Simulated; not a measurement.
# W3N4: element swaps in one structure, part 3 of 4

Aim: put other elements on the sites of W3N4 (W → Nb; N → O), relax each crystal within the symmetry of the start, and see how size, gap and stability follow.

DFT PBEsol, scalar-relativistic, plane waves, PAW.

## (8) A loose first relaxation (W3O4)

The input, input.yaml:

```yaml
crystal:
  lattice:
    - [4.1089474456, 0.0, 0.0]
    - [0.0, 4.1089474456, 0.0]
    - [0.0, 0.0, 4.1089474456]
  atoms:
    - { symbol: W, position: [0.5, 0.5, 0.0] }
    - { symbol: W, position: [0.0, 0.5, 0.5] }
    - { symbol: W, position: [0.5, 0.0, 0.5] }
    - { symbol: O, position: [0.5, 0.5, 0.5] }
    - { symbol: O, position: [0.5, 0.0, 0.0] }
    - { symbol: O, position: [0.0, 0.5, 0.0] }
    - { symbol: O, position: [0.0, 0.0, 0.5] }
basis:
  ecutwfc: 420
kpoints:
  mp_grid: { grid: [6, 6, 6] }
hamiltonian:
  xc: pbesol
scf:
  occupations: { method: gaussian, width: 0.1 }
output:
  forces: true
  stress: true
  eigenvalues: true
relax:
  adjacent_minimum: "off"
  f_tol: 0.05
  max_steps: 60
  cell: { stress_tol: 0.5 }
```

Run with:

```
> dft run input.yaml --threads 2 --pin off --max-ram 5120MiB --backend cpu --events-out ev --progress --plain --runs-dir out
```

What it wrote:

```text
Warning: RAYON_NUM_THREADS=2 ignored (pool sized by the plan → 2); use --threads N
Engine: dft, x86_64-unknown-linux-gnu
Pseudopotentials: kind: paw
Pseudopotential: W, paw, valence charge 14, recommended cutoff 420 eV (normal), W.paw
Pseudopotential: O, paw, valence charge 6, recommended cutoff 420 eV (normal), O.paw
Functional definition: PBEsol
  exchange = pbesol_x
  correlation = pbesol_c
Crystal: 7 atoms, lattice volume = 69.373 Å³
Basis set: ecut = 420 eV, 1357 PW (Γ), exchange–correlation on 60×60×60 points (8 copies of the dense FFT grid, shifted against one another)
Bands: 40, of which v1, the nominal top of the filled ones, is band 33 counted from 1 (32 counted from 0)
Symmetry: 48 space group operations
Space group: Pm-3m (ITA 221), of the structure as read, at distance tolerance 4.1e-5 Å
k-points: 20 of 216
Non-local potential: W, projectors of the file, l = 0: 3, l = 1: 2, l = 2: 2, l = 3: 1
Non-local potential: O, projectors of the file, l = 0: 2, l = 1: 2, l = 2: 1
PAW form: soft (Blöchl's): semilocal exchange-correlation on the pseudo side does not see the compensation charge
PAW frozen core: W, regenerated for the run's functional, and the local potential with it (the file was generated under x = pbe(κ = 0.804, μ = 0.2195149727645171), c = pbe(β = 0.06672455060314922))
PAW frozen core: O, regenerated for the run's functional, and the local potential with it (the file was generated under x = pbe(κ = 0.804, μ = 0.2195149727645171), c = pbe(β = 0.06672455060314922))
PAW one-centre angular grid: W, 590 points (default); XC on 64 Gauss nodes
PAW one-centre angular grid: O, 110 points (default); XC on 64 Gauss nodes
Initial density: superposition of atomic densities (neutral atoms: chi_scale 0, normalization atom), corrected by the library's trained network
Initial wavefunctions: pseudopotential atomic-orbital guess
Functional: x = pbesol(κ = 0.804, μ = 0.12345679012345678), c = pbesol(β = 0.046)
SCF iter   1: F=—  HF=-33006.383547 eV  |F-HF|=—  |Δ(HF+E_count)|=         —  Δρ=2.43e-2  dr2=3.67e-1  ethr=1.77e-3  ⟨swp⟩=6.7  Hψ=3294  notcnv=0
preconditioner: auto → LDOS  [metal: Δε(μ)=0.020 eV  Ē_g=11.157 eV  σ=0.100 eV  W_gap=0.11  n_scr=26 (ndim 8)  ℏωp=28.9 eV  f_vac=0.027  D(μ)=7.70/eV (n_scr^D=92)  β→1.0]
SCF iter   2: F=—  HF=-33006.310484 eV  |F-HF|=—  |Δ(HF+E_count)|=   7.31e-2  Δρ=1.03e-2  dr2=6.68e-2  ethr=5.56e-4  ⟨swp⟩=2.0  Hψ=1247  notcnv=0  defer=23
SCF iter   3: F=—  HF=-33006.296625 eV  |F-HF|=—  |Δ(HF+E_count)|=   1.39e-2  Δρ=4.20e-3  dr2=1.21e-2  ethr=1.01e-4  ⟨swp⟩=2.0  Hψ=1190  notcnv=0  defer=23
SCF iter   4: F=—  HF=-33006.293512 eV  |F-HF|=—  |Δ(HF+E_count)|=   3.11e-3  Δρ=8.54e-4  dr2=3.26e-4  ethr=1.83e-5  ⟨swp⟩=2.0  Hψ=1140  notcnv=0  defer=23
SCF iter   5: F=—  HF=-33006.293411 eV  |F-HF|=—  |Δ(HF+E_count)|=   1.00e-4  Δρ=1.51e-4  dr2=9.76e-6  ethr=4.94e-7  ⟨swp⟩=2.1  Hψ=1193  notcnv=0  defer=23
SCF iter   6: F=—  HF=-33006.293606 eV  |F-HF|=—  |Δ(HF+E_count)|=   1.94e-4  Δρ=2.91e-5  dr2=3.48e-7  ethr=1.48e-8  ⟨swp⟩=2.4  Hψ=1264  notcnv=0  defer=24
SCF iter   7: F=-33006.293606 eV  HF=-33006.293606 eV  |F-HF|=8.19e-9  |Δ(HF+E_count)|=   5.93e-8  Δρ=5.36e-6  dr2=1.34e-8  ethr=1.52e-10  ⟨swp⟩=10.7  Hψ=3904  notcnv=0
SCF 1 converged in 7 iterations: F = -33006.293606 eV  dr2 = 1.34e-8
relax step   1: F+E_penalty+E_count = -33006.29360602 eV  Δ(F+E_penalty+E_count) = +0.000e0 eV  max|allowed force component| = 2.299e-29 eV/Å  Δτ_max = 0.0000 Å  P = +31.170 GPa  Ω = 69.373 Å³  (7 SCF iters, dr2 threshold 1.00e-7 eV, accepted)
Crystal: 7 atoms, lattice volume = 75.663 Å³
Basis set: ecut = 420 eV, 1419 PW (Γ), exchange–correlation on 60×60×60 points (8 copies of the dense FFT grid, shifted against one another)
Initial density: handed on by an earlier stage of this run
Initial wavefunctions: those handed on with the density
iter 1 solved again at ethr=1.28e-4 eV; its pass at ethr=3.10e-3 eV (dr2=8.45e-2 eV) is discarded
SCF iter   1: F=—  HF=-33006.845063 eV  |F-HF|=—  |Δ(HF+E_count)|=         —  Δρ=1.18e-2  dr2=8.69e-2  ethr=1.28e-4  ⟨swp⟩=2.0  Hψ=4324  notcnv=0
preconditioner: auto → LDOS  [metal: Δε(μ)=0.017 eV  Ē_g=10.443 eV  σ=0.100 eV  W_gap=0.10  n_scr=26 (ndim 8)  ℏωp=27.7 eV  f_vac=0.042  D(μ)=9.55/eV (n_scr^D=146)  β→1.0]
SCF iter   2: F=—  HF=-33006.822194 eV  |F-HF|=—  |Δ(HF+E_count)|=   2.29e-2  Δρ=4.44e-3  dr2=7.98e-3  ethr=1.28e-4  ⟨swp⟩=2.0  Hψ=1344  notcnv=0
SCF iter   3: F=—  HF=-33006.822517 eV  |F-HF|=—  |Δ(HF+E_count)|=   3.23e-4  Δρ=1.29e-3  dr2=1.56e-3  ethr=1.21e-5  ⟨swp⟩=2.0  Hψ=1178  notcnv=0
SCF iter   4: F=—  HF=-33006.822257 eV  |F-HF|=—  |Δ(HF+E_count)|=   2.60e-4  Δρ=6.58e-4  dr2=3.35e-4  ethr=2.37e-6  ⟨swp⟩=2.3  Hψ=1120  notcnv=0
SCF iter   5: F=—  HF=-33006.822379 eV  |F-HF|=—  |Δ(HF+E_count)|=   1.22e-4  Δρ=1.65e-4  dr2=4.02e-5  ethr=5.07e-7  ⟨swp⟩=2.0  Hψ=1136  notcnv=0
SCF iter   6: F=—  HF=-33006.822370 eV  |F-HF|=—  |Δ(HF+E_count)|=   8.29e-6  Δρ=4.73e-5  dr2=1.63e-6  ethr=6.09e-8  ⟨swp⟩=2.1  Hψ=1064  notcnv=0
SCF iter   7: F=-33006.822370 eV  HF=-33006.822370 eV  |F-HF|=8.59e-10  |Δ(HF+E_count)|=   1.99e-7  Δρ=8.44e-6  dr2=3.57e-8  ethr=1.06e-9  ⟨swp⟩=7.8  Hψ=3457  notcnv=0
SCF 2 converged in 7 iterations: F = -33006.822370 eV  dr2 = 3.57e-8
relax step   2: F+E_penalty+E_count = -33006.82237030 eV  Δ(F+E_penalty+E_count) = -5.288e-1 eV  max|allowed force component| = 9.917e-30 eV/Å  Δτ_max = 0.0000 Å  P = -0.235 GPa  Ω = 75.663 Å³  energy of the carried Pulay correction = -2.810e-2 eV  (7 SCF iters, dr2 threshold 7.00e-7 eV, accepted)
Initial wavefunctions: pseudopotential atomic-orbital guess (no wavefunctions were taken with the density)
iter 1 solved again at ethr=2.54e-7 eV; its pass at ethr=3.10e-3 eV (dr2=1.68e-4 eV) is discarded
SCF iter   1: F=—  HF=-33006.867495 eV  |F-HF|=—  |Δ(HF+E_count)|=         —  Δρ=1.08e-3  dr2=1.44e-4  ethr=2.54e-7  ⟨swp⟩=3.6  Hψ=5286  notcnv=0
preconditioner: auto → LDOS  [metal: Δε(μ)=0.019 eV  Ē_g=10.450 eV  σ=0.100 eV  W_gap=0.11  n_scr=26 (ndim 8)  ℏωp=27.7 eV  f_vac=0.027  D(μ)=9.31/eV (n_scr^D=146)  β→1.0]
SCF iter   2: F=—  HF=-33006.867764 eV  |F-HF|=—  |Δ(HF+E_count)|=   2.69e-4  Δρ=2.81e-4  dr2=2.81e-5  ethr=2.18e-7  ⟨swp⟩=2.0  Hψ=1217  notcnv=0
SCF iter   3: F=—  HF=-33006.867961 eV  |F-HF|=—  |Δ(HF+E_count)|=   1.97e-4  Δρ=4.44e-5  dr2=6.93e-7  ethr=4.25e-8  ⟨swp⟩=2.0  Hψ=1197  notcnv=0
SCF iter   4: F=—  HF=-33006.867963 eV  |F-HF|=—  |Δ(HF+E_count)|=   1.55e-6  Δρ=1.99e-5  dr2=2.44e-7  ethr=1.05e-9  ⟨swp⟩=2.5  Hψ=1442  notcnv=0
SCF iter   5: F=—  HF=-33006.867963 eV  |F-HF|=—  |Δ(HF+E_count)|=   4.12e-8  Δρ=8.56e-6  dr2=5.36e-8  ethr=3.70e-10  ⟨swp⟩=2.0  Hψ=999  notcnv=0
SCF iter   6: F=—  HF=-33006.867963 eV  |F-HF|=—  |Δ(HF+E_count)|=   1.24e-8  Δρ=3.24e-6  dr2=7.85e-9  ethr=8.11e-11  ⟨swp⟩=2.5  Hψ=1200  notcnv=0
SCF iter   7: F=-33006.867963 eV  HF=-33006.867963 eV  |F-HF|=2.18e-11  |Δ(HF+E_count)|=   1.62e-9  Δρ=4.00e-7  dr2=6.53e-11  ethr=1.06e-11  ⟨swp⟩=5.9  Hψ=2966  notcnv=0
SCF 3 converged in 7 iterations: F = -33006.867963 eV  dr2 = 6.53e-11
relax step   3: F+E_penalty+E_count = -33006.86796276 eV  Δ(F+E_penalty+E_count) = -4.559e-2 eV  max|allowed force component| = 9.917e-30 eV/Å  Δτ_max = 0.0000 Å  P = +0.702 GPa  Ω = 75.663 Å³  stress off target by 7.02e-1 GPa  SCF on the basis re-selected at this cell (its energy is not comparable with the rows above)  (7 SCF iters)
basis re-selected at this cell: Δ(F+E_penalty+E_count) = -4.559e-2 eV, ΔP = +0.937 GPa vs the last step (what re-selecting the basis moved, of the pressure what is left beyond the Pulay correction that the steps carried, after the strain that the cell walked since its last selection, with what the two solves' SCF thresholds leave and, on support functions, any second-order correction that the steps lacked; it is no measure of the basis error at this ecutwfc). This SCF's stress stands 7.02e-1 GPa from its target on what of the cell is left free (relax.cell.stress_tol is 5.00e-1 GPa) and its largest allowed force component is 9.92e-30 eV/Å (relax.f_tol is 5.00e-2 eV/Å): not within both, so this SCF does not close the relaxation
Crystal: 7 atoms, lattice volume = 75.816 Å³
Basis set: ecut = 420 eV, 1503 PW (Γ), exchange–correlation on 60×60×60 points (8 copies of the dense FFT grid, shifted against one another)
iter 1 solved again at ethr=8.02e-8 eV; its pass at ethr=3.10e-3 eV (dr2=5.29e-5 eV) is discarded
SCF iter   1: F=—  HF=-33006.867480 eV  |F-HF|=—  |Δ(HF+E_count)|=         —  Δρ=2.59e-4  dr2=3.70e-5  ethr=8.02e-8  ⟨swp⟩=2.1  Hψ=3807  notcnv=0
preconditioner: auto → LDOS  [metal: Δε(μ)=0.018 eV  Ē_g=10.431 eV  σ=0.100 eV  W_gap=0.10  n_scr=26 (ndim 8)  ℏωp=27.6 eV  f_vac=0.027  D(μ)=9.37/eV (n_scr^D=146)  β→1.0]
SCF iter   2: F=—  HF=-33006.867675 eV  |F-HF|=—  |Δ(HF+E_count)|=   1.95e-4  Δρ=9.99e-5  dr2=4.19e-6  ethr=5.60e-8  ⟨swp⟩=2.1  Hψ=1292  notcnv=0
SCF iter   3: F=-33006.867675 eV  HF=-33006.867675 eV  |F-HF|=2.01e-7  |Δ(HF+E_count)|=   9.51e-8  Δρ=2.61e-5  dr2=4.64e-7  ethr=1.06e-9  ⟨swp⟩=7.0  Hψ=3421  notcnv=0
SCF 4 converged in 3 iterations: F = -33006.867675 eV  dr2 = 4.64e-7
relax step   4: F+E_penalty+E_count = -33006.86767453 eV  Δ(F+E_penalty+E_count) = +2.882e-4 eV  max|allowed force component| = 9.692e-30 eV/Å  Δτ_max = 0.0000 Å  P = +0.138 GPa  Ω = 75.816 Å³  energy of the carried Pulay correction = -6.888e-4 eV  (3 SCF iters, dr2 threshold 7.00e-7 eV, accepted)
iter 1 solved again at ethr=3.05e-8 eV; its pass at ethr=3.10e-3 eV (dr2=2.01e-5 eV) is discarded
SCF iter   1: F=—  HF=-33006.867453 eV  |F-HF|=—  |Δ(HF+E_count)|=         —  Δρ=2.75e-4  dr2=1.61e-6  ethr=3.05e-8  ⟨swp⟩=4.3  Hψ=5942  notcnv=0
preconditioner: auto → LDOS  [metal: Δε(μ)=0.018 eV  Ē_g=10.431 eV  σ=0.100 eV  W_gap=0.10  n_scr=26 (ndim 8)  ℏωp=27.6 eV  f_vac=0.027  D(μ)=9.36/eV (n_scr^D=146)  β→1.0]
SCF iter   2: F=—  HF=-33006.867904 eV  |F-HF|=—  |Δ(HF+E_count)|=   4.50e-4  Δρ=2.82e-5  dr2=5.18e-7  ethr=2.43e-9  ⟨swp⟩=3.0  Hψ=1544  notcnv=0
SCF iter   3: F=—  HF=-33006.867904 eV  |F-HF|=—  |Δ(HF+E_count)|=   8.40e-8  Δρ=1.23e-5  dr2=7.49e-8  ethr=7.84e-10  ⟨swp⟩=2.3  Hψ=1240  notcnv=0
SCF iter   4: F=—  HF=-33006.867904 eV  |F-HF|=—  |Δ(HF+E_count)|=   2.69e-8  Δρ=4.47e-6  dr2=2.30e-8  ethr=1.13e-10  ⟨swp⟩=2.1  Hψ=1187  notcnv=0
SCF iter   5: F=-33006.867904 eV  HF=-33006.867904 eV  |F-HF|=2.57e-9  |Δ(HF+E_count)|=   6.14e-9  Δρ=2.72e-6  dr2=6.63e-9  ethr=1.06e-11  ⟨swp⟩=4.5  Hψ=3004  notcnv=0
SCF 5 converged in 5 iterations: F = -33006.867904 eV  dr2 = 6.63e-9
relax step   5: F+E_penalty+E_count = -33006.86790365 eV  Δ(F+E_penalty+E_count) = -2.291e-4 eV  max|allowed force component| = 1.094e-29 eV/Å  Δτ_max = 0.0000 Å  P = +0.140 GPa  Ω = 75.816 Å³  stress off target by 1.40e-1 GPa  SCF on the basis re-selected at this cell (its energy is not comparable with the rows above)  (5 SCF iters)
basis re-selected at this cell: Δ(F+E_penalty+E_count) = -2.291e-4 eV, ΔP = +0.002 GPa vs the last step (what re-selecting the basis moved, of the pressure what is left beyond the Pulay correction that the steps carried, after the strain that the cell walked since its last selection, with what the two solves' SCF thresholds leave and, on support functions, any second-order correction that the steps lacked; it is no measure of the basis error at this ecutwfc). This SCF's stress stands 1.40e-1 GPa from its target on what of the cell is left free (relax.cell.stress_tol is 5.00e-1 GPa) and its largest allowed force component is 1.09e-29 eV/Å (relax.f_tol is 5.00e-2 eV/Å): within both
SCF converged after 5 iterations
Free energy (F): -33006.867904 eV
Harris-Foulkes:  -33006.867904 eV  (|F-HF|=2.57e-9)
Internal energy: -33006.821096 eV  (E = F + TS)
E sigma→0 (E₀):  -33006.844500 eV
Entropy (-TS):   -0.046807 eV (-6.687 meV/atom)
Fermi energy:    18.831030 eV
--- Per-component energies (eV) ---
  E_band       = -314.083655
  E_kinetic    = 2063.366393
  E_local      = -3456.210405  (includes V_loc(G=0)·N_el)
  E_nonlocal   = 208.677243
  E_hartree    = 1242.773737
  E_xc         = -1084.991285
  E_vxc        = -1087.525519  (∫ρ·V_xc dr)
  E_paw        = -25920.464170  (= ΣΔE_a)
  E_vpaw       = -527.949570  (= ΣTr[D̂ρ^β])
  E_aug_tail   = 0.009593  (compensation charges beyond the density's cutoff)
  E_ewald      = -6060.788731
  E_core_change = 0.806528  (= ΣΔE_core)
  E_smearing   = -0.046807  (= −TS)
  E_closure    = 0.000000  (closes the sum)
  Σ components = -33006.867904   (vs F -33006.867904, Δ=0.00e0)
--- Forces (eV/Å), atoms counted from 1 ---
  atom   1  W      0.00000000    -0.00000000    -0.00000000
  atom   2  W      0.00000000     0.00000000     0.00000000
  atom   3  W     -0.00000000    -0.00000000     0.00000000
  atom   4  O      0.00000000    -0.00000000    -0.00000000
  atom   5  O      0.00000000     0.00000000     0.00000000
  atom   6  O      0.00000000    -0.00000000     0.00000000
  atom   7  O      0.00000000    -0.00000000    -0.00000000
  max |Σ_I F_I| component: 1.18e-29 eV/Å
--- Stress (GPa, compression-positive) ---
        0.140467       0.000000      -0.000000
        0.000000       0.140467      -0.000000
       -0.000000      -0.000000       0.140467
  P = ⅓ Tr σ = 0.1405 GPa (1.405 kbar)
--- Band table (eV; the first three rows and the last of 20) ---
  k-point 0: bands = ["-56.7795", "-56.7168", "-56.7168", "-21.4135", "-21.4135", "-21.4135", "-21.0008", "-21.0008", "-21.0008", "-20.8604", "-20.8604", "-20.8604", "-5.3649", "-3.1335", "-2.5291", "-2.5291", "10.1272", "10.1272", "10.1272", "12.0238", "12.0238", "12.0238", "12.6331", "12.6331", "12.6331", "13.3780", "13.3780", "13.3780", "13.7948", "13.7948", "13.7948", "17.8749", "17.8749", "17.8749", "18.3074", "18.3874", "18.3874", "20.0501", "20.6267", "20.6267"]
  k-point 1: bands = ["-56.7758", "-56.7205", "-56.7168", "-21.3945", "-21.3945", "-21.3884", "-21.0083", "-21.0069", "-21.0069", "-20.9067", "-20.8740", "-20.8740", "-5.2288", "-3.0211", "-2.5139", "-2.3980", "9.5510", "10.0541", "10.0541", "11.2539", "11.6678", "11.6678", "11.8455", "12.4833", "12.4833", "13.4562", "13.4588", "13.5486", "13.5486", "14.3287", "14.3287", "17.6757", "18.2726", "18.2726", "18.4665", "18.4741", "19.7634", "20.1900", "20.7317", "20.8822"]
  k-point 2: bands = ["-56.7663", "-56.7300", "-56.7168", "-21.3507", "-21.3507", "-21.3158", "-21.0270", "-21.0270", "-21.0232", "-21.0217", "-20.8994", "-20.8994", "-4.9422", "-2.8113", "-2.4537", "-2.1195", "8.4995", "9.9064", "9.9064", "9.9654", "10.5651", "11.2519", "11.2519", "12.4689", "12.4689", "13.1508", "13.1684", "13.1684", "13.6396", "15.9341", "15.9341", "17.2719", "18.6471", "18.8111", "18.8921", "18.8921", "19.7797", "19.7797", "20.0530", "20.8122"]
  k-point 19: bands = ["-56.7375", "-56.7375", "-56.7375", "-21.8091", "-21.3408", "-21.3408", "-21.3408", "-20.9290", "-20.9290", "-20.7911", "-20.7911", "-20.7911", "-3.6912", "-1.5961", "-1.5961", "-1.5961", "6.9003", "6.9003", "6.9003", "9.3782", "9.5750", "9.5750", "9.5750", "9.6481", "9.6481", "9.6481", "13.7733", "13.7733", "19.0800", "19.0800", "19.0800", "19.5241", "19.5241", "19.5241", "19.9389", "20.2029", "20.2029", "22.8330", "23.3797", "23.3797"]
--- Relaxed structure (3 steps of the walk, 3 accepted, 2 SCFs on fresh bases) ---
  F+E_penalty+E_count = -33006.86790365 eV   max|allowed force component| = 1.094e-29 eV/Å   (the final SCF, on the basis selected at the relaxed cell)
  cell:  # Å, volume = 75.8159 Å³
    - [4.232400467991619, 1.0111132208032988e-33, -1.2839532962581572e-34]
    - [1.0111132208032988e-33, 4.232400467991619, 1.2839532962581572e-34]
    - [-6.419766481290786e-34, 1.2839532962581572e-34, 4.232400467991619]
  atoms:
    - { symbol: W, position: [0.5, 0.5, -3.836218324528588e-37] }
    - { symbol: W, position: [-5.579953926300205e-37, 0.5, 0.5] }
    - { symbol: W, position: [0.5, 5.928701046957823e-37, 0.5] }
    - { symbol: O, position: [0.5, 0.5, 0.5] }
    - { symbol: O, position: [0.5, -1.3949884816413358e-37, 1.0462413612277945e-37] }
    - { symbol: O, position: [4.184965444901984e-37, 0.5, -1.3949884816326226e-37] }
    - { symbol: O, position: [1.39498848164233e-36, -3.836218324510894e-37, 0.5] }
```

It took 14 s on 2 threads of Intel Xeon Platinum 8175M at 2.50GHz (Skylake/Cascade Lake), shared host; peak memory 0.44 GiB.

Relaxation path:

```
step  energy from step 1 (eV/cell)  largest force component (eV/Å)  pressure (GPa)  volume (Å³)
   1                        0.0000                          0.0000           31.17        69.37
   2                       -0.5288                          0.0000           -0.23        75.66
   3                       -0.5744                          0.0000            0.70        75.66
   4                       -0.5741                          0.0000            0.14        75.82
   5                       -0.5743                          0.0000            0.14        75.82
```

Step 1 is the start. Steps 3, 5 each repeat the geometry before them on a plane-wave basis chosen anew, so the energy can jump there without any move.

|  | before | after | change |
| --- | --- | --- | --- |
| a (Å) | 4.109 | 4.232 | +3.0 % |
| b (Å) | 4.109 | 4.232 | +3.0 % |
| c (Å) | 4.109 | 4.232 | +3.0 % |
| volume (Å³/atom) | 9.91 | 10.83 | +9.3 % |
| shortest distance (Å) | 2.054 | 2.116 | +3.0 % |
| space group (0.01 Å) | Pm-3m | Pm-3m | same |

The run keeps the 48 symmetry operations of the start, so it could not have lowered the symmetry.

[end of part 3 of 4]
